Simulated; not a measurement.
# TaN: energy over two strains, part 2 of 2

A grid of calculations on TaN (P6_3mc, No. 186; 4 atoms in the cell), to see where the energy is lowest and how it rises around there.

DFT PBEsol, scalar-relativistic, plane waves, PAW. Earlier steps stand in the parts before.

## Step 10: Point (−15.0 %, 0.0 %)

input.yaml reads:

```yaml
crystal:
  lattice:
    - [2.6536894303, 0.0, 0.0]
    - [-1.3268447152, 3.1092786229, 0.0]
    - [0.0, 0.0, 6.05162987]
  atoms:
    - { symbol: Ta, position: [0.3333333333, 0.6666666667, 0.0301041378] }
    - { symbol: Ta, position: [0.6666666667, 0.3333333333, 0.5301041378] }
    - { symbol: "N", position: [0.3333333333, 0.6666666667, 0.3548958622] }
    - { symbol: "N", position: [0.6666666667, 0.3333333333, 0.8548958622] }
basis:
  ecutwfc: 520.0
kpoints:
  mp_grid: { grid: [15, 15, 8] }
hamiltonian:
  xc: pbesol
  pseudopotentials: { kind: paw, paw: { folder: soft_1 } }
scf:
  occupations: { method: gaussian, width: 0.15 }
output:
  forces: true
  stress: true
  eigenvalues: true
  write_density: true
  write_potential: true
  elf: true
  volumetric_format: npy
```

On the command line:

```
$ dft run input.yaml --threads 2 --pin off --max-ram 4096MiB --backend cpu --events-out ev --progress --plain --runs-dir out
```

Log, cut to the lines that bear on the results:

```text
[...]
SCF converged after 8 iterations
Free energy (F): -20373.373703 eV
[...]
E sigma→0 (E₀):  -20373.368094 eV
Entropy (-TS):   -0.011217 eV (-2.804 meV/atom)
Fermi energy:    16.725933 eV
[...]
--- Forces (eV/Å), atoms counted from 1 ---
  atom   1  Ta    -0.00000000     2.23951211     0.39785207
  atom   2  Ta     0.00000000    -2.23951211     0.39785207
  atom   3  N     -0.00000000     2.13797906    -0.39783830
  atom   4  N      0.00000000    -2.13797906    -0.39783830
[...]
--- Stress (GPa, compression-positive) ---
       62.925007       0.000000       0.000000
        0.000000     -17.023951       0.000000
        0.000000       0.000000       4.971320
  P = ⅓ Tr σ = 16.9575 GPa (169.575 kbar)
--- Band table (eV; the first three rows and the last of 320) ---
  k-point 0: bands = ["-51.4213", "-51.4087", "-18.4380", "-18.0337", "-17.9850", "-17.9501", "-17.2302", "-17.2006", "-0.1262", "1.5990", "9.5011", "9.7610", "10.6194", "11.3754", "13.0685", "14.1325", "14.9099", "15.3530", "16.4978", "17.7740", "19.4318", "19.6321"]
[...]
```

Run time: 56 s. Hardware: 2 threads of Arm Neoverse N1, shared host; peak memory 0.67 GiB.

The maps below are laid out on this run's own conventional cell (a, b, c = 2.654, 6.219, 6.052 Å).

Density in a lattice plane of the grid's cell (edges 6.22 and 6.05 Å, at 0.000 of the third edge), which holds Ta and N.

Ten even steps from '0' (0.07 e/Å³) to '9' (4.69 e/Å³):
```
000001489851001333210000
000000123210013676310000
000000000000014676410000
000000000000013675310000
000000000000001232100000
000000000000001121100000
000000000000002443200000
000000000000026998520000
000000000000038989830000
000000111000038989830000
000001233310015898410000
000001367631001332100000
000001467641000000000000
000001357631000000000000
000000123210000000000000
000000112110000000000000
000000234420000000000000
000002589962000000000000
000003898983000000000000
000003898983000011100000
```
Columns run along the first of these edges and rows up along the second, over one cell in 24 and 20 even steps from the bottom left corner. Atoms in the plane (fractional): Ta at (0.33, 0.03), Ta at (0.67, 0.53), N at (0.33, 0.35), N at (0.67, 0.85).

ELF in the same plane.

Ten even steps from '0' (0.06) to '9' (0.84):
```
221113788984158888753343
100001367741388636974321
000000011112698303885210
000000000012689767874100
000001111112479999853100
111112222211123444321111
332222222210014665410134
554333222210058878851145
655432223320168414972135
555433467752168415861123
234335788885148988731112
112347964688314776310000
001258830389621111000000
000147876798621000000000
000135899997421111110000
111112344432111222221111
343101456641001222222223
554115887885001222233345
653127941486102332223455
532116851486125776433455
```
Columns run along the first of these edges and rows up along the second, over one cell in 24 and 20 even steps from the bottom left corner. Atoms in the plane (fractional): Ta at (0.33, 0.03), Ta at (0.67, 0.53), N at (0.33, 0.35), N at (0.67, 0.85).

Both are smooth fields of the valence electrons: close to the nuclei they are not physical.

Maxima of ELF outside the ion cores: 0.85 on the N–Ta line, 0.6 Å from N; 0.84 beside N, off the lines to its neighbours, 0.6 Å from N; 0.83 in the shell around N, 0.6 Å from N.

Energy on the map's scale: 491 meV/atom.

## Step 11: Grid point (−7.5 %, 15.0 %)

Changes to input.yaml since step 10:

```diff
@@ -3,4 +3,4 @@
     - [2.6536894303, 0.0, 0.0]
-    - [-1.3268447152, 3.1092786229, 0.0]
-    - [0.0, 0.0, 6.05162987]
+    - [-1.3268447152, 2.7037205417, 0.0]
+    - [0.0, 0.0, 6.9593743505]
   atoms:
```

On the command line:

```
$ dft run input.yaml --threads 2 --pin off --max-ram 4096MiB --backend cpu --events-out ev --progress --plain --runs-dir out
```

Log, cut to the lines that bear on the results:

```text
Warning: <dir> the record states the generating functional pbe (its physics header spells it `PBE`), which answers neither for hamiltonian.xc's functional nor for the pbesol family's — results may be inconsistent (PPs are generated against a specific XC)
[...]
Warning: RAYON_NUM_THREADS=2 ignored (pool sized by the plan → 2); use --threads N
[...]
[... 4 set-up lines as earlier in the session ...]
[...]
Crystal: 4 atoms, lattice volume = 49.932 Å³
Basis set: ecut = 520 eV, 1327 PW (Γ), exchange–correlation on 40×48×108 points (8 copies of the dense FFT grid, shifted against one another)
Bands: 22, of which v1, the nominal top of the filled ones, is band 18 counted from 1 (17 counted from 0)
[... 2 set-up lines as earlier in the session ...]
k-points: 320 of 1800 (time reversal used)
[...]
SCF iter   1: F=—  HF=-20373.277349 eV  |F-HF|=—  |Δ(HF+E_count)|=         —  Δρ=5.71e-2  dr2=1.62e0  ethr=3.10e-3  ⟨swp⟩=5.0  Hψ=30766  notcnv=0
[...]
SCF iter   7: F=-20372.769750 eV  HF=-20372.769750 eV  |F-HF|=5.98e-9  |Δ(HF+E_count)|=   2.40e-7  Δρ=9.94e-6  dr2=4.69e-8  ethr=2.78e-10  ⟨swp⟩=10.6  Hψ=52952  notcnv=0
[...]
SCF converged after 7 iterations
Free energy (F): -20372.769750 eV
[...]
E sigma→0 (E₀):  -20372.762372 eV
Entropy (-TS):   -0.014755 eV (-3.689 meV/atom)
Fermi energy:    16.129580 eV
[...]
--- Forces (eV/Å), atoms counted from 1 ---
  atom   1  Ta    -0.00000000     0.74143544     2.12720665
  atom   2  Ta     0.00000000    -0.74143544     2.12720665
  atom   3  N     -0.00000000     0.75705771    -2.12721384
  atom   4  N      0.00000000    -0.75705771    -2.12721384
[...]
--- Stress (GPa, compression-positive) ---
       60.453259       0.000000      -0.000000
        0.000000       4.507324       0.000000
       -0.000000       0.000000     -42.108812
  P = ⅓ Tr σ = 7.6173 GPa (76.173 kbar)
--- Band table (eV; the first three rows and the last of 320) ---
[... band rows left out ...]
[...]
```

Run time: 56 s. Hardware: 2 threads of Arm Neoverse N1, shared host; peak memory 0.67 GiB.

Energy on the map's scale: 642 meV/atom.

## Step 12: Point (−7.5 %, 0.0 %)

Changes to input.yaml since step 11:

```diff
@@ -2,5 +2,5 @@
   lattice:
-    - [2.6536894303, 0.0, 0.0]
-    - [-1.3268447152, 2.7037205417, 0.0]
-    - [0.0, 0.0, 6.9593743505]
+    - [2.8878384977, 0.0, 0.0]
+    - [-1.4439192489, 2.9064995823, 0.0]
+    - [0.0, 0.0, 6.05162987]
   atoms:
@@ -23,5 +23 @@
   eigenvalues: true
-  write_density: true
-  write_potential: true
-  elf: true
-  volumetric_format: npy
```

On the command line:

```
$ dft run input.yaml --threads 2 --pin off --max-ram 4096MiB --backend cpu --events-out ev --progress --plain --runs-dir out
```

Log, cut to the lines that bear on the results:

```text
Warning: <dir> the record states the generating functional pbe (its physics header spells it `PBE`), which answers neither for hamiltonian.xc's functional nor for the pbesol family's — results may be inconsistent (PPs are generated against a specific XC)
[...]
Warning: RAYON_NUM_THREADS=2 ignored (pool sized by the plan → 2); use --threads N
[...]
[... 4 set-up lines as earlier in the session ...]
[...]
Crystal: 4 atoms, lattice volume = 50.794 Å³
Basis set: ecut = 520 eV, 1361 PW (Γ), exchange–correlation on 48×50×96 points (8 copies of the dense FFT grid, shifted against one another)
Bands: 22, of which v1, the nominal top of the filled ones, is band 18 counted from 1 (17 counted from 0)
[... 2 set-up lines as earlier in the session ...]
k-points: 320 of 1800 (time reversal used)
[...]
SCF iter   1: F=—  HF=-20375.339897 eV  |F-HF|=—  |Δ(HF+E_count)|=         —  Δρ=6.36e-2  dr2=2.00e0  ethr=3.10e-3  ⟨swp⟩=4.7  Hψ=26504  notcnv=0
[...]
SCF iter   7: F=-20374.860344 eV  HF=-20374.860344 eV  |F-HF|=1.01e-8  |Δ(HF+E_count)|=   1.85e-7  Δρ=1.36e-5  dr2=9.02e-8  ethr=2.78e-10  ⟨swp⟩=4.3  Hψ=32928  notcnv=0
[...]
SCF converged after 7 iterations
Free energy (F): -20374.860344 eV
[...]
E sigma→0 (E₀):  -20374.854943 eV
Entropy (-TS):   -0.010803 eV (-2.701 meV/atom)
Fermi energy:    16.476832 eV
[...]
--- Forces (eV/Å), atoms counted from 1 ---
  atom   1  Ta    -0.00000000     1.14959563     0.15351311
  atom   2  Ta     0.00000000    -1.14959563     0.15351311
  atom   3  N     -0.00000000     1.13121814    -0.15345330
  atom   4  N      0.00000000    -1.13121814    -0.15345330
[...]
--- Stress (GPa, compression-positive) ---
       25.300341       0.000000       0.000000
        0.000000     -14.170775       0.000000
        0.000000       0.000000       1.325908
  P = ⅓ Tr σ = 4.1518 GPa (41.518 kbar)
--- Band table (eV; the first three rows and the last of 320) ---
[... band rows left out ...]
[...]
```

It took 36 s on 2 threads of Arm Neoverse N1, shared host; peak memory 0.69 GiB.

On the map this point reads 119 meV/atom.

## Step 13: Grid point (7.5 %, 15.0 %)

Changes to input.yaml since step 12:

```diff
@@ -2,5 +2,5 @@
   lattice:
-    - [2.8878384977, 0.0, 0.0]
-    - [-1.4439192489, 2.9064995823, 0.0]
-    - [0.0, 0.0, 6.05162987]
+    - [3.1219875651, 0.0, 0.0]
+    - [-1.5609937826, 2.2981624604, 0.0]
+    - [0.0, 0.0, 6.9593743505]
   atoms:
```

On the command line:

```
$ dft run input.yaml --threads 2 --pin off --max-ram 4096MiB --backend cpu --events-out ev --progress --plain --runs-dir out
```

Log, cut to the lines that bear on the results:

```text
Warning: <dir> the record states the generating functional pbe (its physics header spells it `PBE`), which answers neither for hamiltonian.xc's functional nor for the pbesol family's — results may be inconsistent (PPs are generated against a specific XC)
[...]
Warning: RAYON_NUM_THREADS=2 ignored (pool sized by the plan → 2); use --threads N
[...]
[... 4 set-up lines as earlier in the session ...]
[...]
Crystal: 4 atoms, lattice volume = 49.932 Å³
Basis set: ecut = 520 eV, 1349 PW (Γ), exchange–correlation on 48×48×108 points (8 copies of the dense FFT grid, shifted against one another)
Bands: 22, of which v1, the nominal top of the filled ones, is band 18 counted from 1 (17 counted from 0)
[... 2 set-up lines as earlier in the session ...]
k-points: 320 of 1800 (time reversal used)
[...]
SCF iter   1: F=—  HF=-20373.294036 eV  |F-HF|=—  |Δ(HF+E_count)|=         —  Δρ=5.53e-2  dr2=1.47e0  ethr=3.10e-3  ⟨swp⟩=5.1  Hψ=30492  notcnv=0
[...]
SCF iter   7: F=-20372.837381 eV  HF=-20372.837381 eV  |F-HF|=2.35e-8  |Δ(HF+E_count)|=   8.96e-8  Δρ=1.17e-5  dr2=4.47e-8  ethr=2.78e-10  ⟨swp⟩=6.1  Hψ=34705  notcnv=0
[...]
SCF converged after 7 iterations
Free energy (F): -20372.837381 eV
[...]
E sigma→0 (E₀):  -20372.828746 eV
Entropy (-TS):   -0.017270 eV (-4.318 meV/atom)
Fermi energy:    16.170318 eV
[...]
--- Forces (eV/Å), atoms counted from 1 ---
  atom   1  Ta     0.00000000    -0.85177363     2.27478072
  atom   2  Ta    -0.00000000     0.85177363     2.27478072
  atom   3  N      0.00000000    -0.91912945    -2.27459805
  atom   4  N     -0.00000000     0.91912945    -2.27459805
[...]
--- Stress (GPa, compression-positive) ---
        7.489352      -0.000000       0.000000
       -0.000000      55.393627      -0.000000
        0.000000      -0.000000     -40.768464
  P = ⅓ Tr σ = 7.3715 GPa (73.715 kbar)
--- Band table (eV; the first three rows and the last of 320) ---
[... band rows left out ...]
[...]
```

Wall time 37 s (2 threads of Arm Neoverse N1, shared host); peak memory 0.68 GiB.

Energy on the map's scale: 625 meV/atom.

## Step 14: All points together

25 points were computed. Energies in meV/atom, from the relaxed crystal:

| strain +e along z and -e/2 along x and y (%) ↓, strain +e along x and -e along y (%) → | −15.0 | −7.5 | 0.0 | 7.5 | 15.0 |
| --- | --- | --- | --- | --- | --- |
| 15.0 | 1251 | 642 | 449 | 625 | 1074 |
| 7.5 | 767 | 282 | 127 | 278 | 685 |
| 0.0 | 491 | 119 | 0 | 120 | 476 |
| −7.5 | 523 | 256 | 170 | 263 | 566 |
| −15.0 | 1022 | 850 | 790 | 863 | 1121 |

On the same grid, largest force on an atom (eV/Å):

```tsv
strain +e along z and -e/2 along x and y (%) ↓, strain +e along x and -e along y (%) →	−15.0	−7.5	0.0	7.5	15.0
15.0	2.9	2.3	2.0	2.5	4.1
7.5	2.8	1.9	1.6	2.2	4.3
0.0	2.3	1.2	0.0	1.5	4.0
−7.5	3.8	3.5	3.4	3.7	5.0
−15.0	10.3	10.3	10.4	10.4	10.7
```

On the same grid, pressure (GPa):

```tsv
strain +e along z and -e/2 along x and y (%) ↓, strain +e along x and -e along y (%) →	−15.0	−7.5	0.0	7.5	15.0
15.0	24.8	7.6	2.7	7.4	21.6
7.5	17.0	2.3	−2.4	2.0	15.3
0.0	17.0	4.2	0.0	4.0	16.6
−7.5	27.5	16.3	12.7	16.4	28.4
−15.0	52.4	42.4	39.1	42.7	54.5
```

## Step 15: Results

The summary covers parts 1 to 2.

| quantity | value |
| --- | --- |
| lowest point | (0.0 %, 0.0 %), 0 meV/atom |
| highest computed point | (−15.0 %, 15.0 %), 1251 meV/atom above the lowest |
| largest force on an atom (eV/Å) | 0.0 at (0.0 %, 0.0 %) to 10.7 at (15.0 %, −15.0 %); 0.0 at the lowest point |
| pressure (GPa) | −2.4 at (0.0 %, 7.5 %) to 54.5 at (15.0 %, −15.0 %); 0.0 at the lowest point |
| time for all points | 17 min on 2 threads, shared host |
| step 5, run with starting moments (against step 4) | refused |

The lowest computed point is at (0.0 %, 0.0 %), which is the relaxed crystal itself. The grid shows no well of another kind. The highest computed point, (−15.0 %, 15.0 %), lies 1251 meV/atom above the lowest. Round the minimum the two coordinates are nearly uncoupled. The curvatures of the interpolated surface at the minimum, over the volume, give stiffnesses of about 530 and 640 GPa for the two patterns (per unit amplitude as drawn, so not the usual moduli), with the ions clamped; on a grid this wide they are rough. With the other coordinates free, the energies away from the reference would be the same or lower. These runs have no spin-orbit coupling; with Ta it would split and shift bands.
